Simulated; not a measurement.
# C2H8MoN2: single points with varied inputs

How do the results and run time of C2H8MoN2 respond when the settings are drawn wide?

Method: the settings change from run to run; program: unnamed code, Gaussian basis.

### Step 1. The geometry

An earlier PBE0-D4 in a triple-zeta def2 set relaxation fixed the geometry. Mo takes a core potential in def2 sets; no spin-orbit term is included.

SMILES `[CH3][Mo]([CH3])(=[NH])=[NH]`, 13 atoms, charge 0, spin multiplicity 1.

Atoms are counted from 1 here; the program's logs count them from 0.

Bond lengths: C1–Mo2 2.110 Å, C1–H6 1.095 Å, C1–H7 1.091 Å, C1–H8 1.095 Å, Mo2–C3 2.110 Å, Mo2–N4 1.725 Å, Mo2–N5 1.725 Å, C3–H9 1.095 Å, C3–H10 1.091 Å, C3–H11 1.095 Å, N4–H12 1.011 Å, N5–H13 1.011 Å. Angles: Mo2–C1–H6 108.3°, Mo2–C1–H7 113.4°, Mo2–C1–H8 108.3°, H6–C1–H7 108.5°, H6–C1–H8 109.8°, H7–C1–H8 108.5°, C1–Mo2–C3 115.0°, C1–Mo2–N4 107.3°, C1–Mo2–N5 107.3°, C3–Mo2–N4 107.3°, C3–Mo2–N5 107.3°, N4–Mo2–N5 112.6°, Mo2–C3–H9 108.3°, Mo2–C3–H10 113.4°, Mo2–C3–H11 108.4°, H9–C3–H10 108.5°, H9–C3–H11 109.8°, H10–C3–H11 108.5° and more.

As a file:

```mol
C2H8MoN2
  3D, bonds by distance, orders not assigned

 13 12  0  0  0  0  0  0  0  0999 V2000
   -1.8324    0.4104   -0.4711 C   0  0
    0.2427    0.0901   -0.2587 Mo  0  0
    0.8250   -0.8046    1.5618 C   0  0
    0.7328   -0.9671   -1.5310 N   0  0
    1.0123    1.6320   -0.3427 N   0  0
   -2.1649    1.0640    0.3427 H   0  0
   -2.1051    0.8743   -1.4203 H   0  0
   -2.3396   -0.5579   -0.3997 H   0  0
    0.4983   -0.1570    2.3827 H   0  0
    1.9026   -0.9534    1.6472 H   0  0
    0.3324   -1.7798    1.6403 H   0  0
    1.2715   -1.1772   -2.3605 H   0  0
    1.6450    2.2913   -0.7758 H   0  0
  1  2  8  0
  2  3  8  0
  2  4  8  0
  2  5  8  0
  1  6  8  0
  1  7  8  0
  1  8  8  0
  3  9  8  0
  3 10  8  0
  3 11  8  0
  4 12  8  0
  5 13  8  0
M  END
```

### Step 2. SVWN5/def2-TZVPD

Options: multiplicity 3.

The input, in.yaml:

```yaml
crystal:
  periodic: [false, false, false]
  atoms:
    - {symbol: C, position_ang: [-1.832442, 0.410392, -0.471057]}
    - {symbol: Mo, position_ang: [0.242662, 0.090078, -0.258747]}
    - {symbol: C, position_ang: [0.824999, -0.804599, 1.561756]}
    - {symbol: N, position_ang: [0.732760, -0.967127, -1.531006]}
    - {symbol: N, position_ang: [1.012264, 1.631983, -0.342749]}
    - {symbol: H, position_ang: [-2.164852, 1.064000, 0.342727]}
    - {symbol: H, position_ang: [-2.105104, 0.874320, -1.420311]}
    - {symbol: H, position_ang: [-2.339606, -0.557916, -0.399663]}
    - {symbol: H, position_ang: [0.498253, -0.156952, 2.382659]}
    - {symbol: H, position_ang: [1.902593, -0.953443, 1.647191]}
    - {symbol: H, position_ang: [0.332422, -1.779791, 1.640261]}
    - {symbol: H, position_ang: [1.271467, -1.177208, -2.360550]}
    - {symbol: H, position_ang: [1.644983, 2.291265, -0.775814]}
basis:
  gaussian: {orbitals: def2-TZVPD}
magnetization: {spin_polarized: true, initial_magnetization: 2}
hamiltonian: {xc: {name: SVWN5}}
output: {forces: true}
```

The run is started by

```
> dft run in.yaml --threads 4 --pin off --events-out ev --progress --plain --max-ram 11315MiB
```

The program printed, shortened:

```text
Functional definition: SVWN5
  name "SVWN5"
  cite "Dirac, Proc. Camb. Phil. Soc. 26, 376 (1930) doi:10.1017/S0305004100016108"
  cite "Slater, Phys. Rev. 81, 385 (1951) doi:10.1103/PhysRev.81.385"
  cite "Vosko, Wilk & Nusair, Can. J. Phys. 58, 1200 (1980) doi:10.1139/p80-159"
[...]
1422 factors; their error is unknown
[...]
mean field -6992.36670264 eV, -256.9647367257 hartree, gradient 1.4e-5 eV, S^2 2.001844; 6 other end points of the search recorded, 0 dependent functions left out
[...]
reference -6992.36677223 eV, -256.9647392828 hartree; 25, 23 occupied and 235, 237 virtual orbitals, 1422 factors
Total energy: -6992.36677223 eV, -256.9647392828 hartree
Atom 0 at    -1.832442     0.410392    -0.471057 Å, force    -0.705315    -0.122939     0.435105 eV/Å
Atom 1 at     0.242662     0.090078    -0.258747 Å, force    -0.433976    -0.171138     0.467601 eV/Å
Atom 2 at     0.824999    -0.804599     1.561756 Å, force    -0.352951    -0.279593     0.706115 eV/Å
Atom 3 at     0.732760    -0.967127    -1.531006 Å, force     0.037164    -1.716970    -1.075476 eV/Å
Atom 4 at     1.012264     1.631983    -0.342749 Å, force     0.425454     1.898459     0.576836 eV/Å
Atom 5 at    -2.164852     1.064000     0.342727 Å, force     0.023258     0.084350     0.264519 eV/Å
Atom 6 at    -2.105104     0.874320    -1.420311 Å, force     0.274818     0.218713    -0.542760 eV/Å
Atom 7 at    -2.339606    -0.557916    -0.399663 Å, force    -0.012915    -0.256158     0.108638 eV/Å
Atom 8 at     0.498253    -0.156952     2.382659 Å, force    -0.185166     0.177113     0.104655 eV/Å
Atom 9 at     1.902593    -0.953443     1.647191 Å, force     0.542757     0.097352    -0.337437 eV/Å
Atom 10 at     0.332422    -1.779791     1.640261 Å, force    -0.222058    -0.162559    -0.052491 eV/Å
Atom 11 at     1.271467    -1.177208    -2.360550 Å, force     0.275764    -0.148006    -0.448557 eV/Å
Atom 12 at     1.644983     2.291265    -0.775814 Å, force     0.333167     0.381376    -0.206749 eV/Å
Dipole moment:     0.090259     0.034485    -0.097697 e Å
```

Run time: 7 s. Hardware: 4 threads of Intel Xeon 6975P-C, shared host; peak memory 1 GiB.

Largest force 2.029 eV/Å, dipole 0.66 D, ⟨S²⟩ 2.002.

### Step 3. RPA/STO-3G

This run has a point charge of 1.00 e beside it, correlated electrons set to outside_noble_gas, the search for lower states set to light.

in.yaml: that of step 2 with these lines changed.

```diff
@@ -17,5 +17,5 @@
 basis:
-  gaussian: {orbitals: def2-TZVPD}
-magnetization: {spin_polarized: true, initial_magnetization: 2}
-hamiltonian: {xc: {name: SVWN5}}
-output: {forces: true}
+  gaussian: {orbitals: STO-3G, point_charges: [{charge: 1.00, position_ang: [6.648, -0.425, -0.921]}]}
+hamiltonian: {xc: {name: HF}}
+correlation: {method: rpa, electrons: outside_noble_gas}
+scf: {lower_state_search: light}
```

The command is unchanged.

The program printed:

```text
Functional definition: HF
  name "HF"
  cite "Fock, Z. Phys. 61, 126 (1930) doi:10.1007/BF01340294"
  parent pbe
  exchange = exact_x
  correlation = 0
717 factors; integrals over basis functions are off by at most 5.6e-4 eV
mean field evaluation 1: about -112183.4287 eV, gradient 4.9e1 eV
mean field evaluation 2: about -112183.5550 eV, gradient 4.9e1 eV
mean field evaluation 4: about -112189.9811 eV, gradient 2.7e0 eV
mean field evaluation 8: about -112190.0250 eV, gradient 6.0e-2 eV
mean field -112190.02403855 eV, -4122.9073382872 hartree, gradient 5.0e-6 eV, S^2 0.000000; 0 other end points of the search recorded, 0 dependent functions left out; unrestricted orbitals would lower it
mean field evaluation 16: about -112190.1402 eV, gradient 7.8e-1 eV
22 core orbitals not correlated: weight in the atoms' cores, before any rotation towards them, 0.991 or more for the frozen orbitals, at most 0.004 for the correlated occupied ones
reference -112190.02403855 eV, -4122.9073382872 hartree; 16, 16 occupied and 17, 17 virtual orbitals, 717 factors
Total energy: -112202.13859231 eV, -4123.3525399264 hartree
```

Wall time 0.45 s (4 threads of Intel Xeon 6975P-C, shared host).

### Step 4. CAM-B3LYP/ANO-RCC-VTZP

Set apart from the defaults: a grid of angular degree 11, finite nuclei, relativity set to scalar, the search for lower states set to full.

in.yaml: that of step 3 with these lines changed.

```diff
@@ -17,5 +17,4 @@
 basis:
-  gaussian: {orbitals: STO-3G, point_charges: [{charge: 1.00, position_ang: [6.648, -0.425, -0.921]}]}
-hamiltonian: {xc: {name: HF}}
-correlation: {method: rpa, electrons: outside_noble_gas}
-scf: {lower_state_search: light}
+  gaussian: {orbitals: ANO-RCC-VTZP, final_grid: {core_spheres: 5, valence_spheres: 4, degree: 11}, nuclear_model: gaussian}
+hamiltonian: {xc: {name: CAM-B3LYP}, pseudopotentials: {relativity: scalar}}
+scf: {lower_state_search: full}
```

The command is unchanged.

The program printed, shortened:

```text
Functional definition: CAM-B3LYP
  name "CAM-B3LYP"
  cite "Yanai, Tew & Handy, Chem. Phys. Lett. 393, 51 (2004) doi:10.1016/j.cplett.2004.06.011"
  cite "Iikura, Tsuneda, Yanai & Hirao, J. Chem. Phys. 115, 3540 (2001) doi:10.1063/1.1383587"
  cite "Becke, Phys. Rev. A 38, 3098 (1988) doi:10.1103/PhysRevA.38.3098"
  cite "Lee, Yang & Parr, Phys. Rev. B 37, 785 (1988) doi:10.1103/PhysRevB.37.785"
  cite "Vosko, Wilk & Nusair, Can. J. Phys. 58, 1200 (1980) doi:10.1139/p80-159"
[...]
  # Exact exchange under (alpha + beta erf(omega r))/r, Becke's under what is left of 1/r.
[...]
2080 factors; their error is unknown
557 factors; integrals over basis functions are off by at most 6.0e-6 eV
[...]
mean field -115354.38650330 eV, -4239.1955139849 hartree, gradient 3.8e-5 eV, S^2 0.000000; 3 other end points of the search recorded, 0 dependent functions left out
reference -115354.38669266 eV, -4239.1955209436 hartree; 38, 38 occupied and 262, 262 virtual orbitals, 2080 factors
Total energy: -115354.38669266 eV, -4239.1955209436 hartree
Relativity: scalar
```

It took 18 s on 4 threads of Intel Xeon 6975P-C, shared host; peak memory 1.9 GiB.

### Step 5. BHLYP/STO-3G

in.yaml: that of step 4 with these lines changed.

```diff
@@ -17,4 +17,3 @@
 basis:
-  gaussian: {orbitals: ANO-RCC-VTZP, final_grid: {core_spheres: 5, valence_spheres: 4, degree: 11}, nuclear_model: gaussian}
-hamiltonian: {xc: {name: CAM-B3LYP}, pseudopotentials: {relativity: scalar}}
-scf: {lower_state_search: full}
+  gaussian: {orbitals: STO-3G}
+hamiltonian: {xc: {name: BHLYP}}
```

Launched as before.

The program printed:

```text
Functional definition: BHLYP
  name "BHLYP"
  cite "Becke, J. Chem. Phys. 98, 1372 (1993) doi:10.1063/1.464304"
  cite "Becke, Phys. Rev. A 38, 3098 (1988) doi:10.1103/PhysRevA.38.3098"
  cite "Lee, Yang & Parr, Phys. Rev. B 37, 785 (1988) doi:10.1103/PhysRevB.37.785"
  parameter a = 0.5
  exchange = (1 - a)*b88_x + a*exact_x
  correlation = lyp_c
717 factors; integrals over basis functions are off by at most 5.6e-4 eV
mean field evaluation 1: about -112265.2972 eV, gradient 5.3e1 eV
mean field evaluation 2: about -112212.7583 eV, gradient 1.6e2 eV
mean field evaluation 4: about -112272.7320 eV, gradient 2.1e0 eV
mean field evaluation 8: about -112272.7354 eV, gradient 2.4e-1 eV
mean field evaluation 16: about -112272.7355 eV, gradient 2.5e-5 eV
mean field -112272.73553544 eV, -4125.9469297339 hartree, gradient 2.6e-5 eV, S^2 0.000000; 0 other end points of the search recorded, 0 dependent functions left out
reference -112272.73569594 eV, -4125.9469356322 hartree; 38, 38 occupied and 17, 17 virtual orbitals, 717 factors
Total energy: -112272.73569594 eV, -4125.9469356322 hartree
```

Wall time 0.55 s (4 threads of Intel Xeon 6975P-C, shared host).

### Step 6. PBE-QIDH/def2-TZVPD

This run has a grid of angular degree 47.

in.yaml: that of step 5 with these lines changed.

```diff
@@ -17,3 +17,4 @@
 basis:
-  gaussian: {orbitals: STO-3G}
-hamiltonian: {xc: {name: BHLYP}}
+  gaussian: {orbitals: def2-TZVPD, final_grid: {core_spheres: 20, valence_spheres: 16, degree: 47}}
+hamiltonian: {xc: {name: PBE-QIDH}}
+output: {forces: true}
```

Launched as before.

The program printed, shortened:

```text
Functional definition: PBE-QIDH
  name "PBE-QIDH"
  cite "Brémond, Sancho-García, Pérez-Jiménez & Adamo, J. Chem. Phys. 141, 031101 (2014) doi:10.1063/1.4890314"
  cite "Perdew, Burke & Ernzerhof, Phys. Rev. Lett. 77, 3865 (1996) doi:10.1103/PhysRevLett.77.3865"
[...]
1913 factors; integrals over basis functions are off by at most 1.1e-3 eV
[...]
mean field -7019.80111360 eV, -257.9729327325 hartree, gradient 7.1e-6 eV, S^2 0.000000; 0 other end points of the search recorded, 0 dependent functions left out
4 core orbitals not correlated: weight in the atoms' cores, before any rotation towards them, 1.000 or more for the frozen orbitals, at most 0.000 for the correlated occupied ones
reference -7019.80113298 eV, -257.9729334449 hartree; 20, 20 occupied and 236, 236 virtual orbitals, 1913 factors
second order -41.23945629 eV of doubles, -0.00000000 eV of singles
[...]
Atom 3 at     0.732760    -0.967127    -1.531006 Å, force     0.175843    -0.189628    -0.344464 eV/Å
Atom 4 at     1.012264     1.631983    -0.342749 Å, force     0.234552     0.347414    -0.100374 eV/Å
Atom 5 at    -2.164852     1.064000     0.342727 Å, force     0.038724    -0.071031    -0.080828 eV/Å
Atom 6 at    -2.105104     0.874320    -1.420311 Å, force     0.007948    -0.042654     0.091121 eV/Å
Atom 7 at    -2.339606    -0.557916    -0.399663 Å, force     0.057353     0.099268    -0.002982 eV/Å
Atom 8 at     0.498253    -0.156952     2.382659 Å, force     0.028858    -0.066414    -0.089211 eV/Å
Atom 9 at     1.902593    -0.953443     1.647191 Å, force    -0.100652     0.006129     0.007439 eV/Å
Atom 10 at     0.332422    -1.779791     1.640261 Å, force     0.045885     0.103929    -0.011093 eV/Å
Atom 11 at     1.271467    -1.177208    -2.360550 Å, force    -0.020318    -0.004041     0.024271 eV/Å
Atom 12 at     1.644983     2.291265    -0.775814 Å, force    -0.021510    -0.011040     0.021907 eV/Å
Dipole moment:     0.134970     0.051450    -0.145673 e Å
```

Wall time 17 s (4 threads of Intel Xeon 6975P-C, shared host); peak memory 1.1 GiB.

Largest force 0.643 eV/Å, dipole 0.99 D.

### Step 7. revPBE0/x2c-TZVPPall

Set apart from the defaults: multiplicity 3, a grid of angular degree 11, finite nuclei, a point charge of -1.00 e beside it.

in.yaml: that of step 6 with these lines changed.

```diff
@@ -17,4 +17,5 @@
 basis:
-  gaussian: {orbitals: def2-TZVPD, final_grid: {core_spheres: 20, valence_spheres: 16, degree: 47}}
-hamiltonian: {xc: {name: PBE-QIDH}}
+  gaussian: {orbitals: x2c-TZVPPall, final_grid: {core_spheres: 5, valence_spheres: 4, degree: 11}, nuclear_model: gaussian, point_charges: [{charge: -1.00, position_ang: [6.698, -0.449, 0.365]}]}
+magnetization: {spin_polarized: true, initial_magnetization: 2}
+hamiltonian: {xc: {name: revPBE0}}
 output: {forces: true}
```

Launched as before.

The program printed, shortened:

```text
Functional definition: revPBE0
  name "revPBE0"
  cite "Zhang & Yang, Phys. Rev. Lett. 80, 890 (1998) doi:10.1103/PhysRevLett.80.890"
  cite "Adamo & Barone, J. Chem. Phys. 110, 6158 (1999) doi:10.1063/1.478522"
  cite "Perdew, Burke & Ernzerhof, Phys. Rev. Lett. 77, 3865 (1996) doi:10.1103/PhysRevLett.77.3865"
[...]
1751 factors; their error is unknown
[...]
mean field -115343.51307732 eV, -4238.7959229502 hartree, gradient 6.0e-7 eV, S^2 2.039695; 6 other end points of the search recorded, 0 dependent functions left out
[...]
reference -115343.51313358 eV, -4238.7959250178 hartree; 39, 37 occupied and 276, 278 virtual orbitals, 1751 factors
Total energy: -115343.51313358 eV, -4238.7959250178 hartree
Relativity: scalar
Atom 0 at    -1.832442     0.410392    -0.471057 Å, force    -0.991502    -0.146576     0.531055 eV/Å
[...]
Atom 3 at     0.732760    -0.967127    -1.531006 Å, force     0.185908    -2.500771    -2.087876 eV/Å
Atom 4 at     1.012264     1.631983    -0.342749 Å, force     0.809190     3.200227     0.454287 eV/Å
Atom 5 at    -2.164852     1.064000     0.342727 Å, force    -0.007949    -0.123695    -0.024240 eV/Å
Atom 6 at    -2.105104     0.874320    -1.420311 Å, force     0.230416     0.088779    -0.250874 eV/Å
Atom 7 at    -2.339606    -0.557916    -0.399663 Å, force     0.011697     0.100574     0.076748 eV/Å
Atom 8 at     0.498253    -0.156952     2.382659 Å, force    -0.084105    -0.048547    -0.117478 eV/Å
Atom 9 at     1.902593    -0.953443     1.647191 Å, force     0.243553     0.175599    -0.432279 eV/Å
Atom 10 at     0.332422    -1.779791     1.640261 Å, force    -0.070923     0.127755    -0.024420 eV/Å
Atom 11 at     1.271467    -1.177208    -2.360550 Å, force     0.088412    -0.078783     0.005458 eV/Å
Atom 12 at     1.644983     2.291265    -0.775814 Å, force     0.120815     0.034795     0.068953 eV/Å
Dipole moment:     0.463783     0.025830    -0.107763 e Å
```

Wall time 34 s (4 threads of Intel Xeon 6975P-C, shared host); peak memory 2.1 GiB.

Largest force 3.332 eV/Å, dipole 2.29 D, ⟨S²⟩ 2.040.

### Step 8. wB97M-V/x2c-TZVPPall

Set apart from the defaults: unrestricted orbitals, atoms shaken by 0.08 Å, finite nuclei, the search for lower states set to light.

The input, in.yaml:

```yaml
crystal:
  periodic: [false, false, false]
  atoms:
    - {symbol: C, position_ang: [-1.813974, 0.392311, -0.363308]}
    - {symbol: Mo, position_ang: [0.275582, 0.047194, -0.173563]}
    - {symbol: C, position_ang: [0.809013, -0.769534, 1.660979]}
    - {symbol: N, position_ang: [0.706934, -1.023641, -1.515752]}
    - {symbol: N, position_ang: [0.890476, 1.541471, -0.347960]}
    - {symbol: H, position_ang: [-2.232143, 0.962820, 0.368402]}
    - {symbol: H, position_ang: [-2.059725, 0.945580, -1.326216]}
    - {symbol: H, position_ang: [-2.289872, -0.608108, -0.477439]}
    - {symbol: H, position_ang: [0.609266, -0.064511, 2.345496]}
    - {symbol: H, position_ang: [1.984334, -0.858555, 1.624890]}
    - {symbol: H, position_ang: [0.297470, -1.665575, 1.770515]}
    - {symbol: H, position_ang: [1.391563, -1.286383, -2.455576]}
    - {symbol: H, position_ang: [1.559901, 2.362212, -0.769852]}
basis:
  gaussian: {orbitals: x2c-TZVPPall, nuclear_model: gaussian}
magnetization: {spin_polarized: true, initial_magnetization: 0}
hamiltonian: {xc: {name: wB97M-V}}
scf: {lower_state_search: light}
```

Launched as before.

The program printed, shortened:

```text
Functional definition: wB97M-V
  name "wB97M-V"
  cite "Mardirossian & Head-Gordon, J. Chem. Phys. 144, 214110 (2016) doi:10.1063/1.4952647"
  cite "Becke, J. Chem. Phys. 107, 8554 (1997) doi:10.1063/1.475007"
  cite "Vydrov & Van Voorhis, J. Chem. Phys. 133, 244103 (2010) doi:10.1063/1.3521275"
  # Of w^i u^j: cxij and so on, Table III.
[...]
  gx(w, u) = 1 - cx + cx01*u + cx10*w
  gss(w, u) = css00 + css04*u^4 + css10*w + css20*w^2 + css43*w^4*u^3
  gos(w, u) = cos00 + cos10*w + (cos20 + cos21*u)*w^2 + (cos60 + cos61*u)*w^6
[...]
      + integral(e_c_pw_mod_opposite_spin*gos(b97_w_opposite, b97_u_opposite)) + vv10(b, c)
1746 factors; their error is unknown
383 factors; integrals over basis functions are off by at most 1.4e-5 eV
[...]
mean field -115340.59684558 eV, -4238.6887534107 hartree, gradient 3.5e-5 eV, S^2 0.000000; 0 other end points of the search recorded, 0 dependent functions left out
reference -115340.59692512 eV, -4238.6887563336 hartree; 38, 38 occupied and 277, 277 virtual orbitals, 1746 factors
Total energy: -115340.59692512 eV, -4238.6887563336 hartree
Relativity: scalar
```

Wall time 18 s (4 threads of Intel Xeon 6975P-C, shared host); peak memory 2 GiB.

⟨S²⟩ 0.000.

### Step 9. r2SCAN/STO-3G

Set apart from the defaults: multiplicity 3, restricted open-shell orbitals, finite nuclei, the search for lower states set to full.

The input, in.yaml:

```yaml
crystal:
  periodic: [false, false, false]
  atoms:
    - {symbol: C, position_ang: [-1.832442, 0.410392, -0.471057]}
    - {symbol: Mo, position_ang: [0.242662, 0.090078, -0.258747]}
    - {symbol: C, position_ang: [0.824999, -0.804599, 1.561756]}
    - {symbol: N, position_ang: [0.732760, -0.967127, -1.531006]}
    - {symbol: N, position_ang: [1.012264, 1.631983, -0.342749]}
    - {symbol: H, position_ang: [-2.164852, 1.064000, 0.342727]}
    - {symbol: H, position_ang: [-2.105104, 0.874320, -1.420311]}
    - {symbol: H, position_ang: [-2.339606, -0.557916, -0.399663]}
    - {symbol: H, position_ang: [0.498253, -0.156952, 2.382659]}
    - {symbol: H, position_ang: [1.902593, -0.953443, 1.647191]}
    - {symbol: H, position_ang: [0.332422, -1.779791, 1.640261]}
    - {symbol: H, position_ang: [1.271467, -1.177208, -2.360550]}
    - {symbol: H, position_ang: [1.644983, 2.291265, -0.775814]}
basis:
  gaussian: {orbitals: STO-3G, nuclear_model: gaussian}
magnetization: {spin_polarized: false, initial_magnetization: 2}
hamiltonian: {xc: {name: r2SCAN}}
scf: {lower_state_search: full}
```

The command is unchanged.

The program printed, shortened:

```text
Functional definition: r2SCAN
  name "r2SCAN"
  cite "Furness, Kaplan, Ning, Perdew & Sun, J. Phys. Chem. Lett. 11, 8208 (2020) doi:10.1021/acs.jpclett.0c02405"
  cite "Furness, Kaplan, Ning, Perdew & Sun, J. Phys. Chem. Lett. 11, 9248 (2020) doi:10.1021/acs.jpclett.0c03077"
  parent r2scan
[...]
717 factors; integrals over basis functions are off by at most 5.6e-4 eV
[...]
mean field -112270.04081468 eV, -4125.8479005727 hartree, gradient 2.2e-6 eV, S^2 2.000000; 20 other end points of the search recorded, 0 dependent functions left out
reference -112270.04082303 eV, -4125.8479008794 hartree; 39, 37 occupied and 16, 18 virtual orbitals, 717 factors
Total energy: -112270.04082303 eV, -4125.8479008794 hartree
```

Wall time 19 s (4 threads of Intel Xeon 6975P-C, shared host).

### Step 10. The runs in one table

```
                 level  charge  multiplicity               geometry  functions  energy (eV)    time
      SVWN5/def2-TZVPD       0             3                relaxed        260    -6992.367     7 s
            RPA/STO-3G       0             1  relaxed, point charge         55  -112202.139  0.45 s
CAM-B3LYP/ANO-RCC-VTZP       0             1                relaxed        300  -115354.387    18 s
          BHLYP/STO-3G       0             1                relaxed         55  -112272.736  0.55 s
   PBE-QIDH/def2-TZVPD       0             1                relaxed        260    -7033.548    17 s
  revPBE0/x2c-TZVPPall       0             3  relaxed, point charge        315  -115343.513    34 s
  wB97M-V/x2c-TZVPPall       0             1                 shaken        315  -115340.597    18 s
         r2SCAN/STO-3G       0             3                relaxed         55  -112270.041    19 s
```

### Step 11. Summary of results

| quantity | value |
| --- | --- |
| runs | 8 |
| quickest | RPA/STO-3G, 0.45 s |
| slowest | revPBE0/x2c-TZVPPall, 34 s |
| spread of total energies, same state and geometry | 108320.8 eV |

In words: revPBE0/x2c-TZVPPall took 74 times as long as RPA/STO-3G. The jobs differ in tasks and options as well as level. The totals spread over 108321 eV; they can't be compared across methods or bases. Some of these runs are scalar-relativistic and others not, which shifts the totals of all-electron atoms past neon by several eV an atom and more; core potentials, where a basis has them, take the core out of the total altogether. At the PBE0-D4/def2-TZVP geometry and in the same state, the sound runs without point charges leave forces up to 0.64 eV/Å (PBE-QIDH/def2-TZVPD).
